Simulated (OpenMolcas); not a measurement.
# Re⁵⁺: CASSCF and CASPT2 terms and fine-structure levels, part 4 of 4

Aim: the low terms and levels of Re⁵⁺, with their order and spacing, then second-order correlation under several settings.

OpenMolcas 26.06; ANO-RCC-VTZP, DKH2, active space 2 electrons in 5 orbitals (5d), orbitals: per spin and parity.

### Step 12. CASPT2: IPEA 0.25, sigma2 regulariser 0.3 (closed shells correlated: 5s 5p)

a.inp reads:

```
>>> COPY JOB001 $Project.JobIph
&CASPT2
Multistate=10 1 2 3 4 5 6 7 8 9 10
Frozen=14 16
IPEA=0.25
Sig2=0.3
MaxIter=60
WThr=0.0 0.3 0.05
PrWF=0.5
NoMix
>>> COPY JOB002 $Project.JobIph
&CASPT2
Multistate=15 1 2 3 4 5 6 7 8 9 10 11 12 13 14 15
Frozen=14 16
IPEA=0.25
Sig2=0.3
MaxIter=60
WThr=0.0 0.3 0.05
PrWF=0.5
NoMix
```

Standard output:

```text
Orbital specifications:
      -----------------------

      Symmetry species                           1   2
                                                ag  au
      Frozen orbitals                           14  16
      Inactive orbitals                          1   3
      Active orbitals                            5   0
      Secondary orbitals                        31  34
      Deleted orbitals                           0   0
      Number of basis functions                 51  53
Type of calculation                        MS-CASPT2
      Fock operator                              state-specific
      IPEA shift                                 0.25
      Real shift                                 0.00
      Imaginary shift                            0.00
      Sigma^2 regularizer                        0.30
      The input orbitals will be transformed to quasi-canonical
Reference energy:      -16671.4318011177
      E2 (Non-variational):      -0.2213340799
      Shift correction:           0.0000000086
      E2 (Variational):          -0.2213340712
      Total energy:          -16671.6531351889
      Residual norm:              0.0000001801
      Reference weight:           0.96796
      Contributions to the CASPT2 correlation energy
      Active & Virtual Only:         -0.0040830910
      One Inactive Excited:          -0.0781631800
      Two Inactive Excited:          -0.1390878088
Reference energy:      -16671.4318011177
      E2 (Non-variational):      -0.2212573963
      Shift correction:           0.0000000087
      E2 (Variational):          -0.2212573876
      Total energy:          -16671.6530585053
      Residual norm:              0.0000001817
      Reference weight:           0.96799
      Contributions to the CASPT2 correlation energy
      Active & Virtual Only:         -0.0040857782
      One Inactive Excited:          -0.0780774206
      Two Inactive Excited:          -0.1390941975
::    CASPT2 Root  1     Total energy: -16671.65313519
::    CASPT2 Root  2     Total energy: -16671.65305851
::    CASPT2 Root  3     Total energy: -16671.65258779
::    CASPT2 Root  4     Total energy: -16671.65243985
::    CASPT2 Root  5     Total energy: -16671.65278315
::    CASPT2 Root  6     Total energy: -16671.65318425
::    CASPT2 Root  7     Total energy: -16671.65246448
::    CASPT2 Root  8     Total energy: -16671.60016858
::    CASPT2 Root  9     Total energy: -16671.60016857
::    CASPT2 Root 10     Total energy: -16671.60016859
::    MS-CASPT2 Root  1     Total energy: -16671.65365043
::    MS-CASPT2 Root  2     Total energy: -16671.65356758
::    MS-CASPT2 Root  3     Total energy: -16671.65335026
::    MS-CASPT2 Root  4     Total energy: -16671.65283453
::    MS-CASPT2 Root  5     Total energy: -16671.65255457
::    MS-CASPT2 Root  6     Total energy: -16671.65215198
::    MS-CASPT2 Root  7     Total energy: -16671.65156016
::    MS-CASPT2 Root  8     Total energy: -16671.60016578
::    MS-CASPT2 Root  9     Total energy: -16671.60016464
::    MS-CASPT2 Root 10     Total energy: -16671.60015902
Orbital specifications:
      -----------------------

      Symmetry species                           1   2
                                                ag  au
      Frozen orbitals                           14  16
      Inactive orbitals                          1   3
      Active orbitals                            5   0
      Secondary orbitals                        31  34
      Deleted orbitals                           0   0
      Number of basis functions                 51  53
Type of calculation                        MS-CASPT2
      Fock operator                              state-specific
      IPEA shift                                 0.25
      Real shift                                 0.00
      Imaginary shift                            0.00
      Sigma^2 regularizer                        0.30
      The input orbitals will be transformed to quasi-canonical
Reference energy:      -16671.3789515320
      E2 (Non-variational):      -0.2342978293
      Shift correction:          -0.0004327094
      E2 (Variational):          -0.2347305388
      Total energy:          -16671.6136820708
      Residual norm:              0.0000007726
      Reference weight:           0.95911
      Contributions to the CASPT2 correlation energy
      Active & Virtual Only:         -0.0153951407
      One Inactive Excited:          -0.0754244869
      Two Inactive Excited:          -0.1434782018
Reference energy:      -16671.3789515320
      E2 (Non-variational):      -0.2343070524
      Shift correction:          -0.0004326993
      E2 (Variational):          -0.2347397517
      Total energy:          -16671.6136912837
      Residual norm:              0.0000007691
      Reference weight:           0.95911
      Contributions to the CASPT2 correlation energy
      Active & Virtual Only:         -0.0153950829
      One Inactive Excited:          -0.0754264504
      Two Inactive Excited:          -0.1434855190
::    CASPT2 Root  1     Total energy: -16671.61368207
::    CASPT2 Root  2     Total energy: -16671.61369128
::    CASPT2 Root  3     Total energy: -16671.61365675
::    CASPT2 Root  4     Total energy: -16671.61366402
::    CASPT2 Root  5     Total energy: -16671.61365662
::    CASPT2 Root  6     Total energy: -16671.58089047
::    CASPT2 Root  7     Total energy: -16671.58178151
::    CASPT2 Root  8     Total energy: -16671.58250033
::    CASPT2 Root  9     Total energy: -16671.58081718
::    CASPT2 Root 10     Total energy: -16671.58253317
::    CASPT2 Root 11     Total energy: -16671.58245303
::    CASPT2 Root 12     Total energy: -16671.58094423
::    CASPT2 Root 13     Total energy: -16671.58196198
::    CASPT2 Root 14     Total energy: -16671.58089835
::    CASPT2 Root 15     Total energy: -16671.47853994
::    MS-CASPT2 Root  1     Total energy: -16671.61372513
::    MS-CASPT2 Root  2     Total energy: -16671.61368859
::    MS-CASPT2 Root  3     Total energy: -16671.61366624
::    MS-CASPT2 Root  4     Total energy: -16671.61366193
::    MS-CASPT2 Root  5     Total energy: -16671.61365383
::    MS-CASPT2 Root  6     Total energy: -16671.58308086
::    MS-CASPT2 Root  7     Total energy: -16671.58267082
::    MS-CASPT2 Root  8     Total energy: -16671.58244121
::    MS-CASPT2 Root  9     Total energy: -16671.58205961
::    MS-CASPT2 Root 10     Total energy: -16671.58177695
::    MS-CASPT2 Root 11     Total energy: -16671.58123480
::    MS-CASPT2 Root 12     Total energy: -16671.58097351
::    MS-CASPT2 Root 13     Total energy: -16671.58046864
::    MS-CASPT2 Root 14     Total energy: -16671.58003186
::    MS-CASPT2 Root 15     Total energy: -16671.47853698
```

This run took 6.4 s in all on 1 thread, shared host.

These are the single-state energies of the run (the lines without MS-).

Levels with spin-orbit coupling, from the RASSI matrix with the averaged CASPT2 term energies on its diagonal:

```
Configuration  Term  J  E (cm⁻¹)      g  Leading %  Second
          5d²    ³F  2       0.0  0.709         88   11 ¹D
          5d²    ³F  3      8300  1.084        100        
          5d²    ³F  4     14930  1.221         88   12 ¹G
          5d²    ³P  0     14930                92    8 ¹S
          5d²    ¹D  2     16800  1.149         54   36 ³P
          5d²    ³P  1     19860  1.501        100        
          5d²    ¹G  4     27420  1.030         88   12 ³F
          5d²    ³P  2     28260  1.309         63   35 ¹D
          5d²    ¹S  0     51470                92    8 ³P
```

### Step 13. Levels by method

A. CASSCF
B. SS-CASPT2, IPEA 0.25, imaginary shift 0.1 (closed shells correlated: 5s 5p)
C. SS-CASPT2, IPEA 0, imaginary shift 0.1 (closed shells correlated: 5s 5p)
D. XMS-CASPT2, IPEA 0.25, imaginary shift 0.1 (closed shells correlated: 5s 5p)
E. SS-CASPT2, IPEA 0.25, imaginary shift 0.1 (closed shells correlated: none)
F. SS-CASPT2, IPEA 0.25, imaginary shift 0.1 (closed shells correlated: 4f 5s 5p)
G. SS-CASPT2, IPEA 0.25, real shift 0.2 (closed shells correlated: 5s 5p)
H. SS-CASPT2, IPEA 0.25, sigma2 regulariser 0.3 (closed shells correlated: 5s 5p)

Energies in cm⁻¹ above each method's lowest level.

| level | A | B | C | D | E | F | G | H |
| --- | --- | --- | --- | --- | --- | --- | --- | --- |
| 5d² ³F₂ | 0.0 | 0.0 | 0.0 | 0.0 | 0.0 | 0.0 | 0.0 | 0.0 |
| 5d² ³F₃ | 7999 | 8310 | 8320 | 8270 | 8260 | 8320 | 8300 | 8300 |
| 5d² ³F₄ | 14833 | 14930 | 14950 | 14900 | 14970 | 14920 | 14920 | 14930 |
| 5d² ³P₀ | 16495 | 14930 | 14680 | 14880 | 15260 | 14610 | 14930 | 14930 |
| 5d² ¹D₂ | 18674 | 16790 | 16650 | 16900 | 17150 | 16620 | 16830 | 16800 |
| 5d² ³P₁ | 21094 | 19860 | 19590 | 19790 | 20290 | 19540 | 19850 | 19860 |
| 5d² ¹G₄ | 28966 | 27420 | 27510 | 27400 | 28120 | 27260 | 27420 | 27420 |
| 5d² ³P₂ | 30016 | 28260 | 28060 | 28300 | 28660 | 28020 | 28280 | 28260 |
| 5d² ¹S₀ | 56956 | 51480 | 51440 | 51650 | 50720 | 51140 | 51500 | 51470 |

### Step 14. Results

What follows sums up all 4 parts.

```
                                                                                      quantity                                                                        value
                                                                                        method  SS-CASPT2, IPEA 0.25, imaginary shift 0.1 (closed shells correlated: 5s 5p)
                                                                                  lowest level                                        5d² ³F₂, 88 % of that term, g = 0.709
                                                                   ground level listed by NIST                                                                          3F2
                                                                           first excited level                                                         5d² ³F₃ at 8310 cm⁻¹
                                                                  lowest level of another term                                                        5d² ³P₀ at 14930 cm⁻¹
                                                       spin-orbit lowering of the lowest level                                                                   10330 cm⁻¹
strongest of the lines computed, by gA (one parity, so forbidden lines), at SS-CASPT2 energies                                5d² ¹G₄ → 5d² ³F₃, 523.1 nm, A = 1.68e+01 s⁻¹
```

What each method costs and misses:

| method | time of its own steps | time with the reference | mean absolute difference from method B (cm-1) |
| --- | --- | --- | --- |
| A. CASSCF | 4.9 s | 4.9 s | 1500 |
| B. SS-CASPT2, IPEA 0.25, imaginary shift 0.1, +5s 5p | 6.4 s | 11 s | 0 |
| C. SS-CASPT2, IPEA 0, imaginary shift 0.1, +5s 5p | 6.4 s | 11 s | 110 |
| D. XMS-CASPT2, IPEA 0.25, imaginary shift 0.1, +5s 5p | 2.6 s | 7.6 s | 60 |
| E. SS-CASPT2, IPEA 0.25, imaginary shift 0.1, +none | 3.6 s | 8.6 s | 340 |
| F. SS-CASPT2, IPEA 0.25, imaginary shift 0.1, +4f 5s 5p | 9.1 s | 14 s | 170 |
| G. SS-CASPT2, IPEA 0.25, real shift 0.2, +5s 5p | 6.3 s | 11 s | 14 |
| H. SS-CASPT2, IPEA 0.25, sigma2 regulariser 0.3, +5s 5p | 6.4 s | 11 s | 2 |

Times are of one thread on a shared host.

In words: The multiplet ³F is regular; its intervals divided by the larger J differ by 50 % of their mean, where Landé's rule for pure LS coupling makes them equal. Second-order correlation (method B) scales the levels of the lowest configuration above 5000 cm⁻¹ by 0.90 to 1.04. Only the configurations of the active space and the roots asked for are present. CASPT2 does not keep the components of a term degenerate, and the means are used. Only valence configurations of the active space appear, up to the ionisation limit; * or ° marks odd parity.
